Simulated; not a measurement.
**AlGaP2(100) (P-4m2 bulk, slab 8 Å thick) with one C in place of P in a 2 × 1 cell: relaxation and tunnelling images**

The task: relax AlGaP2(100) (P-4m2 bulk, slab 8 Å thick) with one C in place of P in a 2 × 1 cell and compute the vacuum tail of its states by energy, as an STM tip samples it.

Program: an electronic-structure code. Level of theory: DFT LDA, scalar-relativistic, plane waves, PAW. These are calculated values, not measurements.

## 1. Starting point

The structure is monoclinic, space group Pm (No. 6). The conventional cell has a = 5.456 Å, b = 7.731 Å, c = 25.731 Å, α = 90.00°, β = 90.00°, γ = 90.00°. Al (site symmetry 1) has 3 P at 2.36 Å as nearest neighbours. Around P (site symmetry m) lie 2 Al at 2.36 Å and 1 Ga at 2.37 Å. Ga (site symmetry m) is surrounded by 4 P at 2.37 Å. P (site symmetry 1) has 2 Al at 2.36 Å and 2 Ga at 2.37 Å as nearest neighbours. Around Al (site symmetry 1) lie 4 P at 2.36 Å. P (site symmetry m) is surrounded by 2 Al at 2.36 Å and 2 Ga at 2.37 Å. Only part of the 15 independent sites is listed.

Structure file:

```cif
data_structure
_symmetry_space_group_name_H-M 'P 1'
_symmetry_Int_Tables_number 1
_cell_length_a 7.7310
_cell_length_b 5.4556
_cell_length_c 25.7310
_cell_angle_alpha 90.000
_cell_angle_beta 90.000
_cell_angle_gamma 90.000
_cell_volume 1085.26
loop_
_atom_site_label
_atom_site_type_symbol
_atom_site_fract_x
_atom_site_fract_y
_atom_site_fract_z
_atom_site_occupancy
Al1 Al 0.25000 0.50000 0.34977 1
Al2 Al 0.75000 0.50000 0.34977 1
P1 P 0.00000 0.25039 0.34977 1
P2 P 0.50000 0.25039 0.34977 1
Ga1 Ga 0.00000 0.00000 0.42489 1
Ga2 Ga 0.50000 0.00000 0.42489 1
P3 P 0.25000 0.74961 0.42489 1
P4 P 0.75000 0.74961 0.42489 1
Al3 Al 0.25000 0.50000 0.50000 1
Al4 Al 0.75000 0.50000 0.50000 1
P5 P 0.00000 0.25039 0.50000 1
P6 P 0.50000 0.25039 0.50000 1
Ga3 Ga 0.00000 0.00000 0.57511 1
Ga4 Ga 0.50000 0.00000 0.57511 1
P7 P 0.25000 0.74961 0.57511 1
P8 P 0.75000 0.74961 0.57511 1
Al5 Al 0.25000 0.50000 0.65023 1
Al6 Al 0.75000 0.50000 0.65023 1
P9 P 0.00000 0.25039 0.65023 1
C1 C 0.50000 0.25039 0.65023 1
```

Slab cut from the bulk at the bulk's listed lattice constants, lower half held.

## 2. Relaxing the atoms

input.yaml

```yaml
crystal:
  lattice:
    - [7.73098468, 0.0, 0.0]
    - [0.0, 5.45560781, 0.0]
    - [0.0, 0.0, 25.7309844757]
  atoms:
    - { symbol: Al, position: [0.25, 0.5, 0.3497728588] }
    - { symbol: Al, position: [0.75, 0.5, 0.3497728588] }
    - { symbol: P, position: [0.0, 0.2503912, 0.3497728588] }
    - { symbol: P, position: [0.5, 0.2503912, 0.3497728588] }
    - { symbol: Ga, position: [0.0, 0.0, 0.4248864294] }
    - { symbol: Ga, position: [0.5, 0.0, 0.4248864294] }
    - { symbol: P, position: [0.25, 0.7496088, 0.4248864294] }
    - { symbol: P, position: [0.75, 0.7496088, 0.4248864294] }
    - { symbol: Al, position: [0.25, 0.5, 0.5] }
    - { symbol: Al, position: [0.75, 0.5, 0.5] }
    - { symbol: P, position: [0.0, 0.2503912, 0.5] }
    - { symbol: P, position: [0.5, 0.2503912, 0.5] }
    - { symbol: Ga, position: [0.0, 0.0, 0.5751135706] }
    - { symbol: Ga, position: [0.5, 0.0, 0.5751135706] }
    - { symbol: P, position: [0.25, 0.7496088, 0.5751135706] }
    - { symbol: P, position: [0.75, 0.7496088, 0.5751135706] }
    - { symbol: Al, position: [0.25, 0.5, 0.6502271412] }
    - { symbol: Al, position: [0.75, 0.5, 0.6502271412] }
    - { symbol: P, position: [0.0, 0.2503912, 0.6502271412] }
    - { symbol: C, position: [0.5, 0.2503912, 0.6502271412], spin: 1.0 }
basis:
  ecutwfc: 420.0
  fft_grid_basis: typed
kpoints:
  mp_grid: { grid: [4, 5, 1] }
hamiltonian:
  xc: lda
  pseudopotentials: { kind: paw }
scf:
  occupations: { method: gaussian, width: 0.05 }
output:
  forces: true
  eigenvalues: true
  populations: true
efield:
  axis: 3
  dipole_correction: true
  ramp_width: 0.04
magnetization:
  spin_polarized: true
relax:
  adjacent_minimum: "off"
  f_tol: 0.04
  max_steps: 40
  constraints: [{ sites: [0, 1, 2, 3, 4, 5, 6, 7] }]
```

Launch:

```
$ dft run input.yaml --threads 4 --pin off --max-ram 8847MiB --backend cpu --events-out ev --progress --plain --runs-dir out
```

The program printed:

```text
Warning: RAYON_NUM_THREADS=4 ignored (pool sized by the plan → 4); use --threads N
Engine: dft, aarch64-unknown-linux-gnu
Pseudopotentials: kind: paw
Pseudopotential: Al, paw, valence charge 3, recommended cutoff 420 eV (normal), Al.paw
Pseudopotential: P, paw, valence charge 5, recommended cutoff 420 eV (normal), P.paw
Pseudopotential: Ga, paw, valence charge 13, recommended cutoff 420 eV (normal), Ga.paw
Pseudopotential: C, paw, valence charge 4, recommended cutoff 420 eV (normal), C.paw
Functional definition: SPW92
  exchange = slater_x
  correlation = pw_c
Crystal: 20 atoms, lattice volume = 1085.261 Å³
Basis set: ecut = 420 eV, 21167 PW (Γ)
Bands: 80, of which v1, the nominal top of the filled ones, is band 60 counted from 1 (59 counted from 0)
Symmetry: 2 space group operations
k-points: 9 of 20 (time reversal used)
Non-local potential: Al, projectors of the file, l = 0: 2, l = 1: 2, l = 2: 1
Non-local potential: P, projectors of the file, l = 0: 2, l = 1: 2, l = 2: 2
Non-local potential: Ga, projectors of the file, l = 0: 2, l = 1: 2, l = 2: 3, l = 3: 1
Non-local potential: C, projectors of the file, l = 0: 2, l = 1: 2, l = 2: 1
PAW form: soft (Blöchl's): semilocal exchange-correlation on the pseudo side does not see the compensation charge
PAW frozen core: Al, regenerated for the run's functional, and the local potential with it (the file was generated under x = pbe(κ = 0.804, μ = 0.2195149727645171), c = pbe(β = 0.06672455060314922))
PAW frozen core: P, regenerated for the run's functional, and the local potential with it (the file was generated under x = pbe(κ = 0.804, μ = 0.2195149727645171), c = pbe(β = 0.06672455060314922))
PAW frozen core: Ga, regenerated for the run's functional, and the local potential with it (the file was generated under x = pbe(κ = 0.804, μ = 0.2195149727645171), c = pbe(β = 0.06672455060314922))
PAW frozen core: C, regenerated for the run's functional, and the local potential with it (the file was generated under x = pbe(κ = 0.804, μ = 0.2195149727645171), c = pbe(β = 0.06672455060314922))
PAW one-centre angular grid: Al, 110 points (default); XC on 64 Gauss nodes
PAW one-centre angular grid: P, 110 points (default); XC on 64 Gauss nodes
PAW one-centre angular grid: Ga, 590 points (default); XC on 64 Gauss nodes
PAW one-centre angular grid: C, 110 points (default); XC on 64 Gauss nodes
Initial density: superposition of atomic densities (neutral atoms: chi_scale 0, normalization atom)
Starting moments: Σ|m| = 1 μB on 1 of 20 sites
Initial wavefunctions: pseudopotential atomic-orbital guess
Functional: x = slater, c = lda
SCF iter   1: F=—  HF=-24685.612379 eV  |F-HF|=—  |Δ(HF+E_count)|=         —  Δρ=1.68e-2 (↑1.63e-2 ↓1.68e-2)  dr2=2.30e1  dr2_m=1.31e-1  M=1.000 μB ∫|m|=1.174 μB  β_m=0.30  ethr=3.10e-3  p=0.000 e·Å  D=4.35e-9 V/Å  ΔV_dip=-0.00 eV  dr2_dipole=5.59e-2  V_vac-E_F(+/−)=7.08/7.08 eV  ⟨swp⟩=9.1  Hψ=7450  notcnv=0  defer=23
efield: sawtooth ramp at fractional position 0.9800 (placed from the atoms, in the widest stretch of the axis that holds none; the zero of the levels goes with the place), width 0.0400; the density the first Hamiltonian is built on has a dipole p = 0.000 e·Å; the dipole correction subtracts the counter field D = 4.35e-9 V/Å, which shifts the + side's vacuum level by -0.00 eV against the − side's; the planar-averaged density in the ramp window peaks in size at 4.2e-6 e/Å³
preconditioner: auto → Resta (q_TF=auto, 1.888 Å⁻¹)  ε∞=2.2  [insulator: Δε(μ)=0.522 eV  Ē_g=11.098 eV  σ=0.050 eV  W_gap=1.00  n_scr=124 (ndim 8)  ℏωp=12.3 eV  f_vac=0.540  D(μ)=0.00/eV (n_scr^D=0)  ε∞_Penn≈2.2  vacuum switching on, ρ_ref=8.9e-3 e/Å³]
spin=Collinear: Resta preconditioning applied to the charge; magnetization (m = ρ↑ − ρ↓) channel mixes plain (no charge-response kernel on spin).
SCF iter   2: F=—  HF=-24680.579694 eV  |F-HF|=—  |Δ(HF+E_count)|=    5.03e0  Δρ=9.52e-3 (↑9.35e-3 ↓9.52e-3)  dr2=5.65e0  dr2_m=4.81e-2  M=1.000 μB ∫|m|=1.172 μB  β_m=0.30  ethr=3.10e-3  p=-0.108 e·Å  D=-1.80e-2 V/Å  ΔV_dip=0.46 eV  dr2_dipole=5.89e-2  V_vac-E_F(+/−)=5.54/5.08 eV  ⟨swp⟩=3.0  Hψ=2423  notcnv=0  defer=284  κ⁻¹=1.0e0(r=1)
SCF iter   3: F=—  HF=-24679.270592 eV  |F-HF|=—  |Δ(HF+E_count)|=    1.31e0  Δρ=5.26e-3 (↑5.13e-3 ↓5.26e-3)  dr2=1.40e0  dr2_m=2.59e-2  M=1.000 μB ∫|m|=1.191 μB  β_m=0.30  ethr=3.10e-3  p=0.056 e·Å  D=9.37e-3 V/Å  ΔV_dip=-0.24 eV  dr2_dipole=1.30e-1  V_vac-E_F(+/−)=4.84/5.08 eV  ⟨swp⟩=3.0  Hψ=1952  notcnv=0  defer=287  κ⁻¹=3.1e-1(r=2)
SCF iter   4: F=—  HF=-24679.042094 eV  |F-HF|=—  |Δ(HF+E_count)|=   2.28e-1  Δρ=3.34e-3 (↑3.34e-3 ↓3.28e-3)  dr2=4.50e-1  dr2_m=1.41e-2  M=1.000 μB ∫|m|=1.189 μB  β_m=0.30  ethr=1.17e-3  p=-0.089 e·Å  D=-1.48e-2 V/Å  ΔV_dip=0.38 eV  dr2_dipole=5.19e-2  V_vac-E_F(+/−)=4.75/4.37 eV  ⟨swp⟩=2.3  Hψ=1638  notcnv=0  defer=284  κ⁻¹=4.9e-2(r=3)
SCF iter   5: F=—  HF=-24678.973185 eV  |F-HF|=—  |Δ(HF+E_count)|=   6.89e-2  Δρ=1.88e-3 (↑1.88e-3 ↓1.85e-3)  dr2=1.15e-1  dr2_m=8.19e-3  M=1.000 μB ∫|m|=1.197 μB  β_m=1.00  ethr=3.78e-4  p=-0.008 e·Å  D=-1.31e-3 V/Å  ΔV_dip=0.03 eV  dr2_dipole=1.10e-2  V_vac-E_F(+/−)=4.58/4.54 eV  ⟨swp⟩=2.7  Hψ=1656  notcnv=0  defer=284  κ⁻¹=1.3e-2(r=4)
SCF iter   6: F=—  HF=-24678.963358 eV  |F-HF|=—  |Δ(HF+E_count)|=   9.83e-3  Δρ=6.37e-4 (↑6.37e-4 ↓6.33e-4)  dr2=1.44e-2  dr2_m=3.90e-4  M=1.000 μB ∫|m|=1.194 μB  β_m=0.30  ethr=9.70e-5  p=-0.035 e·Å  D=-5.82e-3 V/Å  ΔV_dip=0.15 eV  dr2_dipole=2.93e-4  V_vac-E_F(+/−)=4.56/4.41 eV  ⟨swp⟩=2.0  Hψ=2053  notcnv=0  defer=284  κ⁻¹=1.5e-3(r=5)
SCF iter   7: F=—  HF=-24678.962619 eV  |F-HF|=—  |Δ(HF+E_count)|=   7.39e-4  Δρ=2.64e-4 (↑2.64e-4 ↓2.31e-4)  dr2=1.77e-3  dr2_m=2.02e-4  M=1.000 μB ∫|m|=1.195 μB  β_m=1.20  ethr=1.21e-5  p=-0.028 e·Å  D=-4.73e-3 V/Å  ΔV_dip=0.12 eV  dr2_dipole=1.72e-6  V_vac-E_F(+/−)=4.52/4.40 eV  ⟨swp⟩=2.1  Hψ=1763  notcnv=0  defer=284
Mixer restart at iter 7: flushing history
spin-set hold released at iteration 7 (site moments contracting): the magnetisation degrees of freedom join the quasi-Newton model from the next iteration; the mixer history was flushed
SCF iter   8: F=—  HF=-24678.962944 eV  |F-HF|=—  |Δ(HF+E_count)|=   3.25e-4  Δρ=1.44e-4 (↑1.44e-4 ↓1.44e-4)  dr2=7.49e-4  dr2_m=3.03e-6  M=1.000 μB ∫|m|=1.192 μB  β_m=1.20  ethr=1.49e-6  p=-0.029 e·Å  D=-4.84e-3 V/Å  ΔV_dip=0.12 eV  dr2_dipole=1.03e-5  V_vac-E_F(+/−)=4.52/4.40 eV  ⟨swp⟩=2.0  Hψ=1731  notcnv=0  defer=284  κ⁻¹=1.0e0(r=1)
density mixer auto → broyden: gapped, with many states about μ (density of states about μ 0.45 of a free-electron gas's, 124 screened modes)
SCF iter   9: F=—  HF=-24678.963084 eV  |F-HF|=—  |Δ(HF+E_count)|=   1.40e-4  Δρ=9.07e-5 (↑9.07e-5 ↓9.07e-5)  dr2=3.10e-4  dr2_m=3.28e-7  M=1.000 μB ∫|m|=1.190 μB  β_m=1.20  ethr=6.30e-7  p=-0.027 e·Å  D=-4.49e-3 V/Å  ΔV_dip=0.12 eV  dr2_dipole=7.90e-6  V_vac-E_F(+/−)=4.52/4.40 eV  ⟨swp⟩=1.7  Hψ=1234  notcnv=0  defer=284  κ⁻¹=3.1e-1(r=2)
SCF iter  10: F=—  HF=-24678.963191 eV  |F-HF|=—  |Δ(HF+E_count)|=   1.06e-4  Δρ=3.93e-5 (↑3.87e-5 ↓3.93e-5)  dr2=8.79e-5  dr2_m=9.30e-8  M=1.000 μB ∫|m|=1.188 μB  β_m=1.20  ethr=2.61e-7  p=-0.028 e·Å  D=-4.70e-3 V/Å  ΔV_dip=0.12 eV  dr2_dipole=1.48e-5  V_vac-E_F(+/−)=4.52/4.40 eV  ⟨swp⟩=2.3  Hψ=1685  notcnv=0  defer=284  κ⁻¹=2.2e-1(r=3)
iter 11 did not close the SCF: its close was put off for the exchange–correlation potential of the local minority spin (scf_convergence_deferred on its scf_iter line)
SCF iter  11: F=-24678.963212 eV  HF=-24678.963214 eV  |F-HF|=2.02e-6  |Δ(HF+E_count)|=   2.32e-5  Δρ=1.76e-5 (↑1.76e-5 ↓1.76e-5)  dr2=2.10e-5  dr2_m=9.04e-8  M=1.000 μB ∫|m|=1.188 μB  β_m=1.20  ethr=3.36e-8  p=-0.027 e·Å  D=-4.48e-3 V/Å  ΔV_dip=0.12 eV  dr2_dipole=9.58e-7  V_vac-E_F(+/−)=4.51/4.40 eV  ⟨swp⟩=21.3  Hψ=9674  notcnv=0  κ⁻¹=1.6e-2(r=4)
iter 12 did not close the SCF: its close was put off for an unfilled level that stood over its bar (scf_convergence_deferred on its scf_iter line)
SCF iter  12: F=-24678.963217 eV  HF=-24678.963217 eV  |F-HF|=3.72e-8  |Δ(HF+E_count)|=   3.36e-6  Δρ=7.63e-6 (↑7.63e-6 ↓7.09e-6)  dr2=3.94e-6  dr2_m=2.25e-8  M=1.000 μB ∫|m|=1.188 μB  β_m=1.20  ethr=1.77e-8  p=-0.027 e·Å  D=-4.53e-3 V/Å  ΔV_dip=0.12 eV  dr2_dipole=1.94e-7  V_vac-E_F(+/−)=4.51/4.40 eV  ⟨swp⟩=5.9  Hψ=4611  notcnv=0  κ⁻¹=5.9e-3(r=5)
iter 13 did not close the SCF: its close was put off for an unfilled level that stood over its bar (scf_convergence_deferred on its scf_iter line)
SCF iter  13: F=-24678.963218 eV  HF=-24678.963218 eV  |F-HF|=3.27e-8  |Δ(HF+E_count)|=   9.96e-7  Δρ=3.66e-6 (↑3.66e-6 ↓3.52e-6)  dr2=6.02e-7  dr2_m=1.69e-9  M=1.000 μB ∫|m|=1.188 μB  β_m=1.20  ethr=3.31e-9  p=-0.027 e·Å  D=-4.51e-3 V/Å  ΔV_dip=0.12 eV  dr2_dipole=1.06e-9  V_vac-E_F(+/−)=4.51/4.40 eV  ⟨swp⟩=3.9  Hψ=3696  notcnv=0  κ⁻¹=6.2e-4(r=6)
iter 14 did not close the SCF: its close was put off for an unfilled level that stood over its bar (scf_convergence_deferred on its scf_iter line)
SCF iter  14: F=-24678.963218 eV  HF=-24678.963218 eV  |F-HF|=1.57e-8  |Δ(HF+E_count)|=   1.04e-7  Δρ=1.83e-6 (↑1.73e-6 ↓1.83e-6)  dr2=1.05e-7  dr2_m=5.47e-10  M=1.000 μB ∫|m|=1.188 μB  β_m=1.20  ethr=5.06e-10  p=-0.027 e·Å  D=-4.50e-3 V/Å  ΔV_dip=0.12 eV  dr2_dipole=1.94e-9  V_vac-E_F(+/−)=4.51/4.40 eV  ⟨swp⟩=3.1  Hψ=3692  notcnv=0  κ⁻¹=8.9e-5(r=7)
SCF iter  15: F=-24678.963218 eV  HF=-24678.963218 eV  |F-HF|=2.78e-9  |Δ(HF+E_count)|=   3.14e-8  Δρ=6.28e-7 (↑6.28e-7 ↓6.05e-7)  dr2=1.12e-8  dr2_m=1.13e-10  M=1.000 μB ∫|m|=1.188 μB  ethr=8.81e-11  p=-0.027 e·Å  D=-4.51e-3 V/Å  ΔV_dip=0.12 eV  dr2_dipole=2.26e-10  V_vac-E_F(+/−)=4.51/4.40 eV  ⟨swp⟩=2.0  Hψ=3682  notcnv=0
SCF 1 converged in 15 iterations: F = -24678.963218 eV  dr2 = 1.12e-8
relax step   1: F+E_penalty+E_count = -24678.96321847 eV  Δ(F+E_penalty+E_count) = +0.000e0 eV  max|allowed force component| = 2.496e0 eV/Å  Δτ_max = 0.0000 Å  (15 SCF iters, dr2 threshold 4.00e-5 eV, accepted)
[... 16 lines left out ...]
relax step   2: F+E_penalty+E_count = -24680.65353163 eV  Δ(F+E_penalty+E_count) = -1.690e0 eV  max|allowed force component| = 1.631e0 eV/Å  Δτ_max = 0.1949 Å  (7 SCF iters, dr2 threshold 1.00e-4 eV, accepted)
[... 30 lines left out ...]
relax step   4: F+E_penalty+E_count = -24682.03025243 eV  Δ(F+E_penalty+E_count) = -3.766e-1 eV  max|allowed force component| = 3.123e-1 eV/Å  Δτ_max = 0.1947 Å  (8 SCF iters, dr2 threshold 1.00e-4 eV, accepted)
[... 29 lines left out ...]
relax step   6: F+E_penalty+E_count = -24682.14139729 eV  Δ(F+E_penalty+E_count) = -6.145e-3 eV  max|allowed force component| = 3.992e-2 eV/Å  Δτ_max = 0.0460 Å  (7 SCF iters, dr2 threshold 4.66e-6 eV, accepted)
[... 25 lines left out ...]
relax step   8: F+E_penalty+E_count = -24682.14175972 eV  Δ(F+E_penalty+E_count) = -3.620e-4 eV  max|allowed force component| = 1.615e-2 eV/Å  Δτ_max = 0.0118 Å  (8 SCF iters, accepted)
SCF converged after 8 iterations
Stability not checked: this state was not tested for a lower state beside it, because the mixer in use, unlike msr1, does not test its closes by its own steps (another_mixer; see scf.mixing.algorithm and scf.lower_state_search)
Magnetization: 1.0000 μB (60.0000 up, 59.0000 down)
Absolute magnetization: 1.0491 μB (∫|ρ↑−ρ↓|, with the PAW one-centre terms)
Spin contamination: 0.0045 ħ² per cell (⟨S²⟩ above its minimum at these occupations)
Per-site moments (μB) at R_I (Å): [(0.0018332773986806516, 0.9752741329934475), (0.0018332773986806615, 0.9752741329934475), (0.004312606017383915, 0.9752741501832274), (0.03329369545172851, 0.9752741501832274), (0.0005986618733710979, 0.9713254295822786), (0.005317528284565242, 0.9635315314191181), (0.0019460139847441102, 0.9752741329934475), (0.001946013984744114, 0.9752741329934475), (0.00019555540178638786, 0.9725261603058482), (0.00019555540178637065, 0.9725261603058479), (0.004913694175132506, 0.9713254295822786), (0.04551526288894024, 0.9635315314191181), (0.005566362005759616, 0.9663260619172642), (0.001771308836327635, 0.8107597408594274), (0.018715123008301273, 0.9690562627997494), (0.01871512300830129, 0.9690562627997494), (0.0022137738485683072, 0.8023320979858932), (0.0022137738485683116, 0.8023320979858931), (0.013741977868423134, 0.9663260619172642), (0.35734126830467483, 0.8023320979858931)]
Free energy (F): -24682.141760 eV
Harris-Foulkes:  -24682.141760 eV  (|F-HF|=2.94e-9)
Internal energy: -24682.141760 eV  (E = F + TS)
E sigma→0 (E₀):  -24682.141760 eV
Fermi energy:    -0.960221 eV
Dipole field:    D = -0.010558 V/Å  (p = -0.063323 e·Å, saw-weighted, corrected)
Work function:   Φ+ = 5.0549 eV   Φ− = 4.7833 eV
Levels:          The Fermi level and band energies are counted from a zero that moves with the ramp; work functions are not
--- Per-component energies (eV) ---
  E_band       = -1075.664198
  E_kinetic    = 1310.452612
  E_local      = -68862.278373  (includes V_loc(G=0)·N_el)
  E_nonlocal   = 2120.452457
  E_hartree    = 33561.573382
  E_xc         = -1099.878183
  E_vxc        = -1004.842734  (∫ρ·V_xc dr)
  E_paw        = -15263.650635  (= ΣΔE_a)
  E_vpaw       = -1762.508599  (= ΣTr[D̂ρ^β])
  E_aug_tail   = -0.000462  (compensation charges beyond the density's cutoff)
  E_efield     = 0.000334  (sawtooth field / dipole correction)
  E_vefield    = -0.087636  (∫n·V_field dr)
  E_ewald      = 23542.819894
  E_core_change = 8.367215  (= ΣΔE_core)
  E_smearing   = -0.000000  (= −TS)
  E_closure    = -0.000000  (closes the sum)
  Σ components = -24682.141760   (vs F -24682.141760, Δ=0.00e0)
--- Forces (eV/Å), atoms counted from 1 ---
  atom   1  Al    -0.06318172    -1.27216177     1.50216781
  atom   2  Al     0.06318172    -1.27216177     1.50216781
  atom   3  P      0.00000000     0.53903037    -1.00870095
  atom   4  P      0.00000000     0.50884215    -0.95138160
  atom   5  Ga     0.00000000     0.24496592     0.16875986
  atom   6  Ga     0.00000000     0.14624758     0.06465523
  atom   7  P     -0.00807738     0.55323040    -0.64399971
  atom   8  P      0.00807738     0.55323040    -0.64399971
  atom   9  Al     0.00562792    -0.00251643     0.00753463
  atom  10  Al    -0.00562792    -0.00251643     0.00753463
  atom  11  P      0.00000000     0.00372769    -0.00369116
  atom  12  P      0.00000000     0.00654900    -0.00403191
  atom  13  Ga     0.00000000    -0.00041770     0.00826070
  atom  14  Ga     0.00000000    -0.00639522    -0.00375062
  atom  15  P     -0.00263119    -0.00279887     0.00267455
  atom  16  P      0.00263119    -0.00279887     0.00267455
  atom  17  Al     0.00477936     0.00251474    -0.00740849
  atom  18  Al    -0.00477936     0.00251474    -0.00740849
  atom  19  P      0.00000000    -0.01514534    -0.00017308
  atom  20  C      0.00000000     0.01615362     0.00781779
  max |Σ_I F_I| component: 2.98e-4 eV/Å
--- Band table (eV; the first three rows and the last of 18) ---
[... 4 lines left out ...]
--- Relaxed structure (8 steps of the walk, 8 accepted, 0 SCFs on fresh bases) ---
  F+E_penalty+E_count = -24682.14175972 eV   max|allowed force component| = 1.615e-2 eV/Å
  atoms:
    - { symbol: Al, position: [0.24999999999999997, 0.49999999999999994, 0.3497728587999999] }
    - { symbol: Al, position: [0.7499999999999999, 0.49999999999999994, 0.3497728587999999] }
    - { symbol: P, position: [0.0, 0.2503911999999999, 0.3497728587999999] }
    - { symbol: P, position: [0.49999999999999994, 0.2503911999999999, 0.3497728587999999] }
    - { symbol: Ga, position: [0.0, 0.0, 0.42488642939999993] }
    - { symbol: Ga, position: [0.49999999999999994, 0.0, 0.42488642939999993] }
    - { symbol: P, position: [0.24999999999999997, 0.7496088, 0.42488642939999993] }
    - { symbol: P, position: [0.7499999999999999, 0.7496088, 0.42488642939999993] }
    - { symbol: Al, position: [0.24951197174683387, 0.49112168924845423, 0.4989268461469817] }
    - { symbol: Al, position: [0.750488028253166, 0.49112168924845423, 0.4989268461469817] }
    - { symbol: P, position: [0.0, 0.24030958486521464, 0.5009037015139362] }
    - { symbol: P, position: [0.49999999999999994, 0.24464149999971352, 0.49938696035573715] }
    - { symbol: Ga, position: [0.0, -0.008712968612110272, 0.5772133587908979] }
    - { symbol: Ga, position: [0.49999999999999994, 0.003529718227507373, 0.5772164983405567] }
    - { symbol: P, position: [0.2522669519575262, 0.7492098212634817, 0.5733631634194569] }
    - { symbol: P, position: [0.7477330480424739, 0.7492098212634817, 0.5733631634194569] }
    - { symbol: Al, position: [0.265526931178344, 0.40484805870610924, 0.6280330931632113] }
    - { symbol: Al, position: [0.7344730688216559, 0.40484805870610924, 0.6280330931632113] }
    - { symbol: P, position: [0.0, 0.22326317941219243, 0.6538264751925178] }
    - { symbol: C, position: [0.49999999999999994, 0.27563635720363644, 0.627278900865748] }
--- Löwdin populations: 20 sites ---
  site symbol       q [e]    m [muB]
     0     Al      2.4993     0.0063
     1     Al      2.4993     0.0063
     2      P      5.3427     0.0087
     3      P      5.3251     0.0742
     4     Ga     12.9805     0.0018
     5     Ga     12.9831     0.0071
     6      P      5.1206     0.0039
     7      P      5.1206     0.0039
     8     Al      2.6405     0.0003
     9     Al      2.6405     0.0003
    10      P      5.1545     0.0087
    11      P      5.1362     0.0806
    12     Ga     13.0121     0.0114
    13     Ga     12.8529    -0.0168
    14      P      5.1416     0.0352
    15      P      5.1416     0.0352
    16     Al      2.3124     0.0049
    17     Al      2.3124     0.0049
    18      P      5.3056     0.0312
    19      C      4.7926     0.6766
  spilling = 0.005764 (of n_electrons = 119.000000)
```

It took 9.3 min on 4 threads of Arm Neoverse V1, shared host; peak memory 2.6 GiB.

Step by step:

| step | E - E(step 1) (eV/cell) | largest force component (eV/Å) |
| --- | --- | --- |
| 1 | 0.0000 | 2.4961 |
| 2 | -1.6903 | 1.6313 |
| 3 | -2.6904 | 0.8634 |
| 4 | -3.0670 | 0.3123 |
| 5 | -3.1720 | 0.1887 |
| 6 | -3.1782 | 0.0399 |
| 7 | -3.1782 | 0.0401 |
| 8 | -3.1785 | 0.0162 |

Step 1 is the start.

A dipole layer in the vacuum cancels the field that periodic copies would set up if the slab's two faces differ.

Atoms 1, 2, 3, 4, 5, 6, 7, 8 (counted from 1; the input counts from 0) are held at their places.

From the log: gap on the mesh 0.36 eV (a mesh can miss band crossings, so it may be none); dipole along +c -0.063 e·Å per cell.

[end of part 1 of 2]
